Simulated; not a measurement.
**LiF3 and its elements: formation energy from the elements in Python**

Is LiF3 stable against its elements? Aim: a formation energy from the elements, for LiF3 and its elements, run from a script.

Program: an electronic-structure code through its Python package. Level of theory: DFT PBE, plane waves, PAW. These are calculated values, not measurements.

## Step 1: Starting point

LiF3 P6_3/mmc: The structure is hexagonal, space group P6_3/mmc (No. 194). The conventional cell has a = 4.418 Å, b = 4.418 Å, c = 4.653 Å, α = 90.00°, β = 90.00°, γ = 120.00°. Li (site symmetry -6m2) has 6 F at 2.21 Å as nearest neighbours. F (site symmetry mm2) has 4 F at 2.18 to 2.24 Å and 2 Li at 2.21 Å as nearest neighbours.

Li Im-3m: Symmetry: Im-3m, No. 229, cubic system. Conventional cell: a = 3.509 Å, b = 3.509 Å, c = 3.509 Å, α = 90.00°, β = 90.00°, γ = 90.00°. Li (site symmetry m-3m) is surrounded by 8 Li at 3.04 Å.

F in a box: It takes space group Pmmm (No. 47, orthorhombic). The conventional cell has a = 9.000 Å, b = 9.500 Å, c = 10.000 Å, α = 90.00°, β = 90.00°, γ = 90.00°. Around F (site symmetry mm2) lie 1 F at 1.42 Å.

No structure file is read: the coordinates are typed or built in the script.

## Step 2: The code

Input file lif3_formation.py:

```python
'''Formation energy of LiF3 from the elements, after relaxing atoms and volume at fixed cell shape.'''

from collections import Counter
import csv
import warnings

import dft
import numpy as np

PHASES = {
    'LiF3': (
        [(4.41830758, 0.0, 0.0), (-2.20915379, 3.82636661, 0.0), (0.0, 0.0, 4.653021)],
        [
            ('Li', (1 / 3, 2 / 3, 0.75)),
            ('Li', (2 / 3, 1 / 3, 0.25)),
            ('F', (0.168766, 0.337532, 0.25)),
            ('F', (0.168766, 0.831234, 0.25)),
            ('F', (0.662468, 0.831234, 0.25)),
            ('F', (0.831234, 0.662468, 0.75)),
            ('F', (0.831234, 0.168766, 0.75)),
            ('F', (0.337532, 0.168766, 0.75)),
        ],
    ),
    'Li': (
        [(-1.75465, 1.75465, 1.75465), (1.75465, -1.75465, 1.75465), (1.75465, 1.75465, -1.75465)],
        [
            ('Li', (0.0, 0.0, 0.0)),
        ],
    ),
    'F2': (
        [(9.0, 0.0, 0.0), (0.0, 9.5, 0.0), (0.0, 0.0, 10.0)],
        [
            ('F', (0.5, 0.5, 0.429)),
            ('F', (0.5, 0.5, 0.571)),
        ],
    ),
}


def build(vectors, sites):
    crystal = dft.Crystal(lattice=dft.Lattice.of(vectors))
    for symbol, position in sites:
        crystal = crystal.atom(symbol, position)
    return crystal

GASES = {'F2'}


def solve(name, crystal):
    calc = (
        crystal.calculation()
        .functional('PBE')
        .basis(18 * dft.Ha)
        .kpoints(spacing=0.33)
        .occupations('cold', width=0.02)
        .stress()
    )
    if name in GASES:
        return calc.kpoints(1, 1, 1).relax(force_tolerance=0.02, max_steps=40).run(threads=1)
    calc = calc.relax(force_tolerance=0.02, max_steps=40, fix_cell=['shape'])
    return calc.run(threads=1)


def counts(outcome):
    return Counter(site.symbol for site in outcome.lattice.sites)

def formation_energy(outcome, mu):
    n = counts(outcome)
    return (outcome.report['energy_sigma0_ev'] - sum(k * mu[element] for element, k in n.items())) / sum(n.values())


def volume_per_atom(outcome):
    return abs(np.linalg.det(outcome.lattice.cell_ang)) / len(outcome.lattice.sites)

warnings.simplefilter('ignore', dft.DeckWarning)

phases = {name: build(*cell) for name, cell in PHASES.items()}

done = {}
for name, crystal in phases.items():
    done[name] = solve(name, crystal)
    print(f'{name}: {done[name].report["energy_sigma0_ev"]:.4f} eV, {len(done[name].lattice.sites)} atoms')

# energy of one atom in its reference phase
references = {'Li': 'Li', 'F': 'F2'}
mu = {element: done[name].report['energy_sigma0_ev'] / len(done[name].lattice.sites) for element, name in references.items()}

target = done['LiF3']
heat = formation_energy(target, mu)
rows = [(name, len(o.lattice.sites), volume_per_atom(o), formation_energy(o, mu)) for name, o in done.items()]
with open('formation.csv', 'w', newline='') as handle:
    writer = csv.writer(handle)
    writer.writerow(['phase', 'atoms', 'V (A^3/atom)', 'E_form (eV/atom)'])
    writer.writerows([round(v, 4) if isinstance(v, float) else v for v in row] for row in rows)
print(open('formation.csv').read())
# gas references are bare DFT energies, without zero-point or fitted corrections
```

## Step 3: What the engine is handed

The engine receives this input (first run):

```yaml
crystal:
  lattice:
    - [4.41830758, 0.0, 0.0]
    - [-2.20915379, 3.82636661, 0.0]
    - [0.0, 0.0, 4.653021]
  atoms:
    - { symbol: Li, position: [0.3333333333333333, 0.6666666666666666, 0.75] }
    - { symbol: Li, position: [0.6666666666666666, 0.3333333333333333, 0.25] }
    - { symbol: F, position: [0.168766, 0.337532, 0.25] }
    - { symbol: F, position: [0.168766, 0.831234, 0.25] }
    - { symbol: F, position: [0.662468, 0.831234, 0.25] }
    - { symbol: F, position: [0.831234, 0.662468, 0.75] }
    - { symbol: F, position: [0.831234, 0.168766, 0.75] }
    - { symbol: F, position: [0.337532, 0.168766, 0.75] }
basis:
  ecutwfc: 489.804952427784
kpoints:
  mp_grid:
    kspacing: 0.33
hamiltonian:
  xc: pbe
scf:
  occupations:
    method: cold
    width: 0.02
relax:
  f_tol: 0.02
  max_steps: 40
  cell:
    fix: [shape]
output:
  stress: true
```

## Step 4: Running it

Launch:

```console
> python lif3_formation.py
```

The log of the run:

```text
LiF3: -5251.0930 eV, 8 atoms
Li: -204.6735 eV, 1 atoms
F2: -1611.2010 eV, 2 atoms
phase,atoms,V (A^3/atom),E_form (eV/atom)
LiF3,8,9.9871,-1.0179
Li,1,20.2972,0.0
F2,2,427.5,0.0
```

It took 16 s on 1 thread of Arm Neoverse V2, shared host; peak memory 0.71 GiB.

## Step 5: What changed from run to run

The engine's inputs for the other runs:

Run 2, against run 1:

```diff
@@ -3,3 +3,3 @@
-    - [4.41830758, 0.0, 0.0]
-    - [-2.20915379, 3.82636661, 0.0]
-    - [0.0, 0.0, 4.653021]
+    - [-1.75465, 1.75465, 1.75465]
+    - [1.75465, -1.75465, 1.75465]
+    - [1.75465, 1.75465, -1.75465]
@@ -7,8 +7 @@
-    - { symbol: Li, position: [0.3333333333333333, 0.6666666666666666, 0.75] }
-    - { symbol: Li, position: [0.6666666666666666, 0.3333333333333333, 0.25] }
-    - { symbol: F, position: [0.168766, 0.337532, 0.25] }
-    - { symbol: F, position: [0.168766, 0.831234, 0.25] }
-    - { symbol: F, position: [0.662468, 0.831234, 0.25] }
-    - { symbol: F, position: [0.831234, 0.662468, 0.75] }
-    - { symbol: F, position: [0.831234, 0.168766, 0.75] }
-    - { symbol: F, position: [0.337532, 0.168766, 0.75] }
+    - { symbol: Li, position: [0.0, 0.0, 0.0] }
```

Run 3, against run 1:

```diff
@@ -3,3 +3,3 @@
-    - [4.41830758, 0.0, 0.0]
-    - [-2.20915379, 3.82636661, 0.0]
-    - [0.0, 0.0, 4.653021]
+    - [9.0, 0.0, 0.0]
+    - [0.0, 9.5, 0.0]
+    - [0.0, 0.0, 10.0]
@@ -7,8 +7,2 @@
-    - { symbol: Li, position: [0.3333333333333333, 0.6666666666666666, 0.75] }
-    - { symbol: Li, position: [0.6666666666666666, 0.3333333333333333, 0.25] }
-    - { symbol: F, position: [0.168766, 0.337532, 0.25] }
-    - { symbol: F, position: [0.168766, 0.831234, 0.25] }
-    - { symbol: F, position: [0.662468, 0.831234, 0.25] }
-    - { symbol: F, position: [0.831234, 0.662468, 0.75] }
-    - { symbol: F, position: [0.831234, 0.168766, 0.75] }
-    - { symbol: F, position: [0.337532, 0.168766, 0.75] }
+    - { symbol: F, position: [0.5, 0.5, 0.429] }
+    - { symbol: F, position: [0.5, 0.5, 0.571] }
@@ -19 +13 @@
-    kspacing: 0.33
+    grid: [1, 1, 1]
@@ -29,2 +22,0 @@
-  cell:
-    fix: [shape]
```

Lines on the test bed's own set-up are left out of the output.

## Step 6: The runs side by side

One row for each of the 3 runs:

```tsv
run	system	space group at the end	k spacing	k mesh	energy (eV/atom)	from the elements (meV/atom)	pressure (GPa)	SCF cycles in all	CPU time (s)
1	LiF3 (8 atoms)	P6_3/mmc	0.33	not set	-656.3866	-1017.9	0.01	19	7.3
2	Li (1 atom)	Im-3m	0.33	not set	-204.6735	0.0	0.04	12	1.1
3	F (2 atoms)	Pmmm	not set	[1, 1, 1]	-805.6005	0.0	0.00	14	7.5
```

Energies are extrapolated to zero smearing width, as in the script. Totals carry meaning only in balanced differences at one level of theory.

## Step 7: How the relaxation of run 2 went

Relaxation path:

```csv
step,E - E(step 1) (eV/cell),largest force component (eV/Å),pressure (GPa),volume (Å³)
1,0.0000,0.0000,-0.75,21.61
2,-0.0021,0.0000,-0.45,21.06
3,-0.0031,0.0000,0.04,20.30
4,-0.0031,0.0000,0.04,20.30
```

Step 1 is the start. Step 4 repeats the geometry before it on a plane-wave basis chosen anew for that cell, so its energy need not be comparable with the rows above.

Lengths and angles in the start's conventional setting:

|  | before | after | change |
| --- | --- | --- | --- |
| a (Å) | 3.509 | 3.437 | -2.1 % |
| b (Å) | 3.509 | 3.437 | -2.1 % |
| c (Å) | 3.509 | 3.437 | -2.1 % |
| volume (Å³/atom) | 21.61 | 20.30 | -6.1 % |
| shortest distance (Å) | 3.039 | 2.976 | -2.1 % |
| space group (0.01 Å) | Im-3m | Im-3m | same |

Forces and stress were held to the start's 48 operations: a distortion of lower symmetry was not tested.

## Step 8: The relaxation of run 3, step by step

The steps of the relaxation:

```
step  E - E(step 1) (eV/cell)  largest force component (eV/Å)
   1                   0.0000                          0.2049
   2                  -0.0005                          0.0818
   3                  -0.0006                          0.0032
   4                  -0.0006                          0.0034
```

Step 1 is the start.

## Step 9: Outcome

```
                                quantity           value
                           runs compared               3
energy of LiF3 (run 1) from the elements  -1018 meV/atom
```

What this shows: LiF3 lies 1018 meV/atom below its elements, which says nothing yet of competing compounds. The dearest, run 3 (F (2 atoms)), took some 7 times as long as run 2 (Li (1 atom)). In run 2, the volume shrank by 6.1 % over 2 moves, and the space group stayed Im-3m. Run 3: The relaxation took 2 moves; the largest shift is 0.003 Å. The start was already close to the minimum. For the metals among these cells the mesh is coarse, so their volumes and pressures are rough. The program warned that this SCF threshold is loose for forces or stresses. Atoms and volume are relaxed with the cell's shape held, which in cells of lower than cubic symmetry can hide stresses and shift volumes. The compound is the structure given, not necessarily its lowest; energies are at zero temperature, with no correction for gases. A semilocal functional's error on such energies is often 0.05 to 0.1 eV an atom, and 0.1 to 0.3 eV against gases such as O2 or F2. Whether this is the phase that is stable at ambient conditions was not tested.
